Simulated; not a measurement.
**CH₅FGe: a few dozen steps of dynamics**

What does CH₅FGe do in its first 25 fs with a Nosé-Hoover thermostat, with the temperature set to 700 K?

Method: r2SCAN/def2-SVP; program: unnamed code, Gaussian basis.

## Step 1: The relaxed structure

The geometry comes from an earlier relaxation with PBE0-D4 in a triple-zeta def2 set; it is a stationary point, not always the lowest conformer.

SMILES `F[CH2][GeH3]`, 8 atoms, charge 0, spin multiplicity 1.

Atoms are counted from 1 here; the program's logs count them from 0.

Bond lengths: F1–C2 1.386 Å, C2–Ge3 1.975 Å, C2–H4 1.094 Å, C2–H5 1.094 Å, Ge3–H6 1.535 Å, Ge3–H7 1.539 Å, Ge3–H8 1.535 Å. Angles: F1–C2–Ge3 110.3°, F1–C2–H4 108.3°, F1–C2–H5 108.3°, Ge3–C2–H4 110.7°, Ge3–C2–H5 110.7°, H4–C2–H5 108.5°, C2–Ge3–H6 109.6°, C2–Ge3–H7 108.3°, C2–Ge3–H8 109.6°, H6–Ge3–H7 109.7°, H6–Ge3–H8 109.9°, H7–Ge3–H8 109.7°.

As a file:

```
F    -1.1753    1.3739   -0.7466
C    -0.5595    0.1356   -0.8409
Ge    0.5619   -0.1946    0.7510
H     0.0476    0.1219   -1.7504
H    -1.3364   -0.6287   -0.9311
H    -0.3133   -0.1733    2.0120
H     1.2192   -1.5775    0.5996
H     1.6479    0.8858    0.8505
```

## Step 2: Dynamics

Contents of in.yaml:

```yaml
crystal:
  periodic: [false, false, false]
  atoms:
    - {symbol: F, position_ang: [-1.175267, 1.373864, -0.746612]}
    - {symbol: C, position_ang: [-0.559500, 0.135560, -0.840887]}
    - {symbol: Ge, position_ang: [0.561883, -0.194622, 0.750993]}
    - {symbol: H, position_ang: [0.047571, 0.121887, -1.750373]}
    - {symbol: H, position_ang: [-1.336427, -0.628728, -0.931062]}
    - {symbol: H, position_ang: [-0.313268, -0.173341, 2.012016]}
    - {symbol: H, position_ang: [1.219151, -1.577516, 0.599631]}
    - {symbol: H, position_ang: [1.647858, 0.885797, 0.850494]}
basis:
  gaussian: {orbitals: def2-SVP}
hamiltonian: {xc: {name: r2SCAN}}
md: {timestep: 0.5 fs, n_steps: 50, ensemble: nvt_nose_hoover, temperature: 700, initial_velocities: maxwell_boltzmann, seed: 180}
```

Command:

```console
$ dft run in.yaml --threads 2 --pin off --events-out ev --progress --plain --max-ram 4352MiB
```

The log of the run:

```text
Functional definition: r2SCAN
  name "r2SCAN"
  cite "Furness, Kaplan, Ning, Perdew & Sun, J. Phys. Chem. Lett. 11, 8208 (2020) doi:10.1021/acs.jpclett.0c02405"
  cite "Furness, Kaplan, Ning, Perdew & Sun, J. Phys. Chem. Lett. 11, 9248 (2020) doi:10.1021/acs.jpclett.0c03077"
  parent r2scan
  parameter k0 = 0.174
  parameter k1 = 0.065
  parameter a1 = 4.9479
  exchange = r2scan_x(k0 = k0, k1 = k1, a1 = a1)
  correlation = r2scan_c
947 factors; their error is unknown
mean field evaluation 1: about -60338.4455 eV, gradient 3.4e1 eV
mean field evaluation 2: about -60337.0163 eV, gradient 4.2e1 eV
mean field evaluation 4: about -60340.8681 eV, gradient 7.2e-1 eV
mean field evaluation 8: about -60340.8165 eV, gradient 2.4e-2 eV
mean field -60340.81650565 eV, -2217.4841061082 hartree, gradient 2.2e-5 eV, S^2 0.000000; 0 other end points of the search recorded, 0 dependent functions left out
the calculation of the forces begins
reference -60340.81651458 eV, -2217.4841064364 hartree; 26, 26 occupied and 59, 59 virtual orbitals, 947 factors
md step     0: t =     0.00 fs  T =   700.0 K  F+E_penalty+E_count = -60340.81650565 eV  E_kin = 0.542892 eV  conserved = -60340.27361365 eV  (25 SCF iters)
these checks for a lower state are left out or cut short: starts, cluster_reference, orbital_swaps, neighbouring_geometries, increment
947 factors; their error is unknown
mean field evaluation 16: about -60340.8628 eV, gradient 1.2e0 eV
mean field -60340.81305705 eV, -2217.4839793746 hartree, gradient 1.6e-5 eV, S^2 0.000000; 0 other end points of the search recorded, 0 dependent functions left out
the calculation of the forces begins
reference -60340.81306599 eV, -2217.4839797032 hartree; 26, 26 occupied and 59, 59 virtual orbitals, 947 factors
md step     1: t =     0.50 fs  T =   695.5 K  F+E_penalty+E_count = -60340.81305705 eV  E_kin = 0.539419 eV  conserved = -60340.27363817 eV  (28 SCF iters)
these checks for a lower state are left out or cut short: starts, cluster_reference, orbital_swaps, neighbouring_geometries, increment
947 factors; their error is unknown
mean field -60340.79206504 eV, -2217.4832079325 hartree, gradient 1.6e-5 eV, S^2 0.000000; 0 other end points of the search recorded, 0 dependent functions left out
the calculation of the forces begins
reference -60340.79207399 eV, -2217.4832082614 hartree; 26, 26 occupied and 59, 59 virtual orbitals, 947 factors
md step     2: t =     1.00 fs  T =   668.7 K  F+E_penalty+E_count = -60340.79206504 eV  E_kin = 0.518580 eV  conserved = -60340.27348585 eV  (28 SCF iters)
[... from here on, the SCF cycles and remarks between the steps are left out ...]
md step     3: t =     1.50 fs  T =   622.3 K  F+E_penalty+E_count = -60340.75583308 eV  E_kin = 0.482636 eV  conserved = -60340.27319922 eV  (28 SCF iters)
md step     4: t =     2.00 fs  T =   562.1 K  F+E_penalty+E_count = -60340.70880182 eV  E_kin = 0.435962 eV  conserved = -60340.27284512 eV  (28 SCF iters)
md step     5: t =     2.50 fs  T =   495.2 K  F+E_penalty+E_count = -60340.65651529 eV  E_kin = 0.384035 eV  conserved = -60340.27249304 eV  (28 SCF iters)
md step     6: t =     3.00 fs  T =   428.5 K  F+E_penalty+E_count = -60340.60452534 eV  E_kin = 0.332350 eV  conserved = -60340.27220029 eV  (28 SCF iters)
md step     7: t =     3.50 fs  T =   368.1 K  F+E_penalty+E_count = -60340.55747248 eV  E_kin = 0.285508 eV  conserved = -60340.27200541 eV  (28 SCF iters)
md step     8: t =     4.00 fs  T =   318.0 K  F+E_penalty+E_count = -60340.51845702 eV  E_kin = 0.246591 eV  conserved = -60340.27192725 eV  (28 SCF iters)
md step     9: t =     4.50 fs  T =   279.6 K  F+E_penalty+E_count = -60340.48873234 eV  E_kin = 0.216853 eV  conserved = -60340.27196454 eV  (28 SCF iters)
md step    10: t =     5.00 fs  T =   252.4 K  F+E_penalty+E_count = -60340.46772416 eV  E_kin = 0.195739 eV  conserved = -60340.27209730 eV  (29 SCF iters)
md step    11: t =     5.50 fs  T =   233.7 K  F+E_penalty+E_count = -60340.45336536 eV  E_kin = 0.181223 eV  conserved = -60340.27228631 eV  (29 SCF iters)
md step    12: t =     6.00 fs  T =   219.8 K  F+E_penalty+E_count = -60340.44273879 eV  E_kin = 0.170441 eV  conserved = -60340.27247584 eV  (29 SCF iters)
md step    13: t =     6.50 fs  T =   207.1 K  F+E_penalty+E_count = -60340.43297735 eV  E_kin = 0.160594 eV  conserved = -60340.27260081 eV  (29 SCF iters)
md step    14: t =     7.00 fs  T =   193.3 K  F+E_penalty+E_count = -60340.42227972 eV  E_kin = 0.149933 eV  conserved = -60340.27260553 eV  (29 SCF iters)
md step    15: t =     7.50 fs  T =   178.7 K  F+E_penalty+E_count = -60340.41074626 eV  E_kin = 0.138579 eV  conserved = -60340.27247002 eV  (29 SCF iters)
md step    16: t =     8.00 fs  T =   166.0 K  F+E_penalty+E_count = -60340.40063056 eV  E_kin = 0.128744 eV  conserved = -60340.27223490 eV  (29 SCF iters)
md step    17: t =     8.50 fs  T =   160.0 K  F+E_penalty+E_count = -60340.39566965 eV  E_kin = 0.124067 eV  conserved = -60340.27199853 eV  (25 SCF iters)
md step    18: t =     9.00 fs  T =   165.2 K  F+E_penalty+E_count = -60340.39954917 eV  E_kin = 0.128119 eV  conserved = -60340.27187937 eV  (29 SCF iters)
md step    19: t =     9.50 fs  T =   184.0 K  F+E_penalty+E_count = -60340.41410840 eV  E_kin = 0.142667 eV  conserved = -60340.27195195 eV  (29 SCF iters)
md step    20: t =    10.00 fs  T =   214.8 K  F+E_penalty+E_count = -60340.43822649 eV  E_kin = 0.166612 eV  conserved = -60340.27220208 eV  (29 SCF iters)
md step    21: t =    10.50 fs  T =   253.0 K  F+E_penalty+E_count = -60340.46804246 eV  E_kin = 0.196191 eV  conserved = -60340.27253492 eV  (29 SCF iters)
md step    22: t =    11.00 fs  T =   291.9 K  F+E_penalty+E_count = -60340.49838586 eV  E_kin = 0.226358 eV  conserved = -60340.27282998 eV  (29 SCF iters)
md step    23: t =    11.50 fs  T =   325.6 K  F+E_penalty+E_count = -60340.52461247 eV  E_kin = 0.252555 eV  conserved = -60340.27300067 eV  (29 SCF iters)
md step    24: t =    12.00 fs  T =   350.8 K  F+E_penalty+E_count = -60340.54395558 eV  E_kin = 0.272038 eV  conserved = -60340.27302333 eV  (29 SCF iters)
md step    25: t =    12.50 fs  T =   366.6 K  F+E_penalty+E_count = -60340.55594488 eV  E_kin = 0.284302 eV  conserved = -60340.27292719 eV  (29 SCF iters)
md step    26: t =    13.00 fs  T =   374.8 K  F+E_penalty+E_count = -60340.56199548 eV  E_kin = 0.290704 eV  conserved = -60340.27276829 eV  (29 SCF iters)
md step    27: t =    13.50 fs  T =   378.6 K  F+E_penalty+E_count = -60340.56455739 eV  E_kin = 0.293632 eV  conserved = -60340.27260333 eV  (29 SCF iters)
md step    28: t =    14.00 fs  T =   381.2 K  F+E_penalty+E_count = -60340.56622385 eV  E_kin = 0.295638 eV  conserved = -60340.27247460 eV  (29 SCF iters)
md step    29: t =    14.50 fs  T =   385.2 K  F+E_penalty+E_count = -60340.56903800 eV  E_kin = 0.298738 eV  conserved = -60340.27240775 eV  (28 SCF iters)
md step    30: t =    15.00 fs  T =   392.0 K  F+E_penalty+E_count = -60340.57406536 eV  E_kin = 0.303990 eV  conserved = -60340.27241247 eV  (28 SCF iters)
md step    31: t =    15.50 fs  T =   401.4 K  F+E_penalty+E_count = -60340.58121837 eV  E_kin = 0.311310 eV  conserved = -60340.27248650 eV  (28 SCF iters)
md step    32: t =    16.00 fs  T =   412.0 K  F+E_penalty+E_count = -60340.58929348 eV  E_kin = 0.319510 eV  conserved = -60340.27261590 eV  (28 SCF iters)
md step    33: t =    16.50 fs  T =   421.0 K  F+E_penalty+E_count = -60340.59621329 eV  E_kin = 0.326540 eV  conserved = -60340.27277292 eV  (29 SCF iters)
md step    34: t =    17.00 fs  T =   425.4 K  F+E_penalty+E_count = -60340.59949736 eV  E_kin = 0.329961 eV  conserved = -60340.27291439 eV  (28 SCF iters)
md step    35: t =    17.50 fs  T =   422.5 K  F+E_penalty+E_count = -60340.59697331 eV  E_kin = 0.327652 eV  conserved = -60340.27298447 eV  (25 SCF iters)
md step    36: t =    18.00 fs  T =   410.9 K  F+E_penalty+E_count = -60340.58765745 eV  E_kin = 0.318678 eV  conserved = -60340.27292961 eV  (29 SCF iters)
md step    37: t =    18.50 fs  T =   392.1 K  F+E_penalty+E_count = -60340.57256545 eV  E_kin = 0.304073 eV  conserved = -60340.27272534 eV  (29 SCF iters)
md step    38: t =    19.00 fs  T =   370.2 K  F+E_penalty+E_count = -60340.55503460 eV  E_kin = 0.287136 eV  conserved = -60340.27240665 eV  (29 SCF iters)
md step    39: t =    19.50 fs  T =   351.8 K  F+E_penalty+E_count = -60340.54011512 eV  E_kin = 0.272812 eV  conserved = -60340.27207928 eV  (29 SCF iters)
md step    40: t =    20.00 fs  T =   343.1 K  F+E_penalty+E_count = -60340.53290945 eV  E_kin = 0.266065 eV  conserved = -60340.27188586 eV  (29 SCF iters)
md step    41: t =    20.50 fs  T =   347.8 K  F+E_penalty+E_count = -60340.53639199 eV  E_kin = 0.269769 eV  conserved = -60340.27193431 eV  (29 SCF iters)
md step    42: t =    21.00 fs  T =   365.1 K  F+E_penalty+E_count = -60340.54979093 eV  E_kin = 0.283159 eV  conserved = -60340.27222980 eV  (29 SCF iters)
md step    43: t =    21.50 fs  T =   389.1 K  F+E_penalty+E_count = -60340.56851985 eV  E_kin = 0.301762 eV  conserved = -60340.27266492 eV  (29 SCF iters)
md step    44: t =    22.00 fs  T =   411.3 K  F+E_penalty+E_count = -60340.58579755 eV  E_kin = 0.318963 eV  conserved = -60340.27307807 eV  (29 SCF iters)
md step    45: t =    22.50 fs  T =   423.4 K  F+E_penalty+E_count = -60340.59511126 eV  E_kin = 0.328380 eV  conserved = -60340.27333306 eV  (29 SCF iters)
md step    46: t =    23.00 fs  T =   420.3 K  F+E_penalty+E_count = -60340.59233088 eV  E_kin = 0.325930 eV  conserved = -60340.27337037 eV  (29 SCF iters)
md step    47: t =    23.50 fs  T =   400.8 K  F+E_penalty+E_count = -60340.57669148 eV  E_kin = 0.310818 eV  conserved = -60340.27320877 eV  (29 SCF iters)
md step    48: t =    24.00 fs  T =   367.9 K  F+E_penalty+E_count = -60340.55057450 eV  E_kin = 0.285343 eV  conserved = -60340.27291549 eV  (29 SCF iters)
md step    49: t =    24.50 fs  T =   327.4 K  F+E_penalty+E_count = -60340.51850464 eV  E_kin = 0.253939 eV  conserved = -60340.27257144 eV  (29 SCF iters)
these checks for a lower state are left out or cut short: starts, cluster_reference, orbital_swaps, neighbouring_geometries, increment
947 factors; their error is unknown
mean field -60340.48588124 eV, -2217.4719558853 hartree, gradient 2.3e-5 eV, S^2 0.000000; 0 other end points of the search recorded, 0 dependent functions left out
the calculation of the forces begins
reference -60340.48589019 eV, -2217.4719562143 hartree; 26, 26 occupied and 59, 59 virtual orbitals, 947 factors
947 factors; their error is unknown
mean field -60340.48588124 eV, -2217.4719558853 hartree, gradient 2.4e-5 eV, S^2 0.000000; 1 other end points of the search recorded, 0 dependent functions left out
the calculation of the forces begins
reference -60340.48589019 eV, -2217.4719562143 hartree; 26, 26 occupied and 59, 59 virtual orbitals, 947 factors
md step    50: t =    25.00 fs  T =   286.2 K  F+E_penalty+E_count = -60340.48588124 eV  E_kin = 0.221929 eV  conserved = -60340.27224956 eV  (26 SCF iters)
Total energy: -60340.48589019 eV, -2217.4719562143 hartree
Atom 0 at    -1.201053     1.412572    -0.759756 Å, force     0.919128    -1.594932     0.237422 eV/Å
Atom 1 at    -0.550579     0.093065    -0.839792 Å, force    -0.873368     1.758350    -1.359873 eV/Å
Atom 2 at     0.565055    -0.199966     0.760823 Å, force    -0.639376     0.180782    -0.250105 eV/Å
Atom 3 at     0.173159     0.204308    -1.725475 Å, force    -0.955991    -0.501771     0.877547 eV/Å
Atom 4 at    -1.407973    -0.608840    -1.081032 Å, force     1.069071     0.307892     0.263751 eV/Å
Atom 5 at    -0.351124    -0.152850     2.035871 Å, force     0.654944     0.001355    -0.430616 eV/Å
Atom 6 at     1.329274    -1.487556     0.501597 Å, force    -0.086667    -0.521783     0.230828 eV/Å
Atom 7 at     1.672696     0.834897     0.576122 Å, force    -0.087742     0.370107     0.431046 eV/Å
Dipole moment:     0.160095    -0.351976     0.023508 e Å
```

Run time: 1.9 min. Hardware: 2 threads of Arm Neoverse V1, shared host.

## Step 3: Frames and traces

One row in 4; energies are counted from the first frame:

```csv
time (fs),T (K),potential (meV),conserved (meV),F1–C2 (Å)
0.0,700,0.0,0.00,1.386
2.0,562,107.7,0.77,1.356
4.0,318,298.0,1.69,1.332
6.0,220,373.8,1.14,1.318
8.0,166,415.9,1.38,1.316
10.0,215,378.3,1.41,1.325
12.0,351,272.6,0.59,1.343
14.0,381,250.3,1.14,1.368
16.0,412,227.2,1.00,1.399
18.0,411,228.8,0.68,1.430
20.0,343,283.6,1.73,1.455
22.0,411,230.7,0.54,1.471
24.0,368,265.9,0.70,1.475
```

Positions (Å) and forces (eV/Å) at 25.0 fs:

```xyz
8

F    -1.201    1.413   -0.760    0.919   -1.595    0.237
C    -0.551    0.093   -0.840   -0.873    1.758   -1.360
Ge    0.565   -0.200    0.761   -0.639    0.181   -0.250
H     0.173    0.204   -1.725   -0.956   -0.502    0.878
H    -1.408   -0.609   -1.081    1.069    0.308    0.264
H    -0.351   -0.153    2.036    0.655    0.001   -0.431
H     1.329   -1.488    0.502   -0.087   -0.522    0.231
H     1.673    0.835    0.576   -0.088    0.370    0.431
```

## Step 4: Results

| quantity | value |
| --- | --- |
| length | 50 steps of 0.5 fs |
| temperature, first and last frame | 700, 286 K |
| temperature, second half | mean 383 K, from 286 to 425 K |
| swing of the potential | 421 meV |
| largest change of the conserved energy | 1.73 meV |
| range of F1–C2 | 1.315 to 1.475 Å |

**Reading.** From 700 K at the start the temperature swings between 160 and 700 K: with 8 atoms it has no steady value yet; starting near a minimum, about half of the kinetic energy flows into the potential. The conserved energy moves by 1.73 meV, 0.4 % of the potential's swing, so the step is short enough for this stretch. F1–C2 swings most, by 0.16 Å; no bond breaks. A run of 25 fs gives no averages.
